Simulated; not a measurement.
**GaH3 (triplet): inputs that go wrong at a displaced geometry (v2)**

2 inputs are run for GaH3 (triplet) as typed; the log has to tell whether the result can be used and what must change.

The runs use an electronic-structure code, Gaussian basis; the settings change from run to run.

25 further runs of the same task are left out: 5 for a known fault of the program, 7 that didn't finish, 13 set aside as unsound or not needed.

**1. The system**

The geometry is a PBE0/def2-TZVP stationary point (not a proven minimum) with its atoms shifted at random (size 0.100 Å). No spin-orbit coupling is included. 

4 atoms, charge 0, spin multiplicity 3.

Atoms are counted from 1 here; the program's logs count them from 0.

Bond lengths: Ga1–H2 1.582 Å, Ga1–H3 1.946 Å, H3–H4 0.730 Å. Angles: H2–Ga1–H3 100.6°, Ga1–H3–H4 82.7°.

**2. Attempt 1**

Input file in.yaml:

```yaml
crystal:
  periodic: [false, false, false]
  atoms:
    - {symbol: Ga, position_ang: [0.003578, 0.029042, -0.046203]}
    - {symbol: H, position_ang: [-0.161296, -1.467909, -0.530387]}
    - {symbol: H, position_ang: [0.320743, -0.242892, 1.854087]}
    - {symbol: H, position_ang: [-0.406985, -0.298161, 1.872301]}
basis:
  gaussian: {orbitals: cc-pVDZ}
magnetization: {spin_polarized: false, initial_magnetization: 2}
correlation: {method: ccsd(t), electrons: all}
scf: {omitted_lower_state_checks: [cluster_reference]}
```

The run is started by

```sh
dft run in.yaml --threads 1 --pin off --events-out ev --progress --plain --max-ram 2393MiB
```

The program printed:

```text
Error: YAML parse error: error: line 11 column 23: unknown variant `ccsd(t)`, expected one of mp2, rpa, ccsd, ccsd_t, bccd, bccd_t, ccsdt, ccsdt_q, ccsdt_q_b, ccsdtq, fci, sc_nevpt2, fic_nevpt4_sd, fic_mrcisd_q, fic_mrcisd_q_relaxed
  --> <input>:11:23
   |
 9 |   gaussian: {orbitals: cc-pVDZ}
10 | magnetization: {spin_polarized: false, initial_magnetization: 2}
11 | correlation: {method: ccsd(t), electrons: all}
   |                       ^ unknown variant `ccsd(t)`, expected one of mp2, rpa, ccsd, ccsd_t, bccd, bccd_t, ccsdt, ccsdt_q, ccsdt_q_b, ccsdtq, fci, sc_nevpt2, fic_nevpt4_sd, fic_mrcisd_q, fic_mrcisd_q_relaxed
12 | scf: {omitted_lower_state_checks: [cluster_reference]}
   |
```

It took 0.03 s on 1 thread of Intel Xeon 6975P-C, shared host.

**Diagnosis.** The run was refused. The method's name isn't one that the program knows. To mend it, name one from the list in the message.

**3. Attempt 2**

Input file in.yaml:

```yaml
crystal:
  periodic: [false, false, false]
  atoms:
    - {symbol: Ga, position_ang: [0.003578, 0.029042, -0.046203]}
    - {symbol: H, position_ang: [-0.161296, -1.467909, -0.530387]}
    - {symbol: H, position_ang: [0.320743, -0.242892, 1.854087]}
    - {symbol: H, position_ang: [-0.406985, -0.298161, 1.872301]}
basis:
  gaussian: {orbitals: cc-pVDZ, fitting: {mean_field: def2-universal-jkfit}}
magnetization: {spin_polarized: false, initial_magnetization: 2}
correlation: {method: fic_mrcisd_q, electrons: outside_noble_gas, active_space: {window: {electrons: 4, orbitals: 4}, states: [{multiplicity: 3, irrep: T2g, weights: [1]}]}}
accuracy: high
```

Launched as before.

The program printed:

```text
Functional definition: HF
  name "HF"
  cite "Fock, Z. Phys. 61, 126 (1930) doi:10.1007/BF01340294"
  parent pbe
  exchange = exact_x
  correlation = 0
320 factors; integrals over basis functions are off by at most 4.0e-1 eV
mean field evaluation 1: about -52376.5628 eV, gradient 8.4e0 eV
mean field evaluation 2: about -52377.3083 eV, gradient 2.7e0 eV
mean field evaluation 4: about -52377.4835 eV, gradient 3.5e-1 eV
mean field -52377.48695858 eV, -1924.8371429921 hartree, gradient 8.6e-9 eV, S^2 2.000000; 0 other end points of the search recorded, 0 dependent functions left out
reference -52377.48695858 eV, -1924.8371429921 hartree; 18, 16 occupied and 24, 26 virtual orbitals, 320 factors
Error: the irrep T2g is not accepted for these orbitals, which take A, or 1 to 1
```

Run time: 0.15 s. Hardware: 1 thread of Intel Xeon 6975P-C, shared host.

**Diagnosis.** The run stopped with an error. The symmetry label isn't in the molecule's group. Fix: name an irrep that the log lists.

**4. Summary**

| attempt | level | ended | cause | time |
| --- | --- | --- | --- | --- |
| 1 | 'ccsd(t)'/cc-pVDZ | refused | the method's name isn't one that the program knows | 0.03 s |
| 2 | MRCISD+Q(4,4)/cc-pVDZ | stopped by an error | the symmetry label isn't in the molecule's group | 0.15 s |

1 refused, 1 stopped by an error.
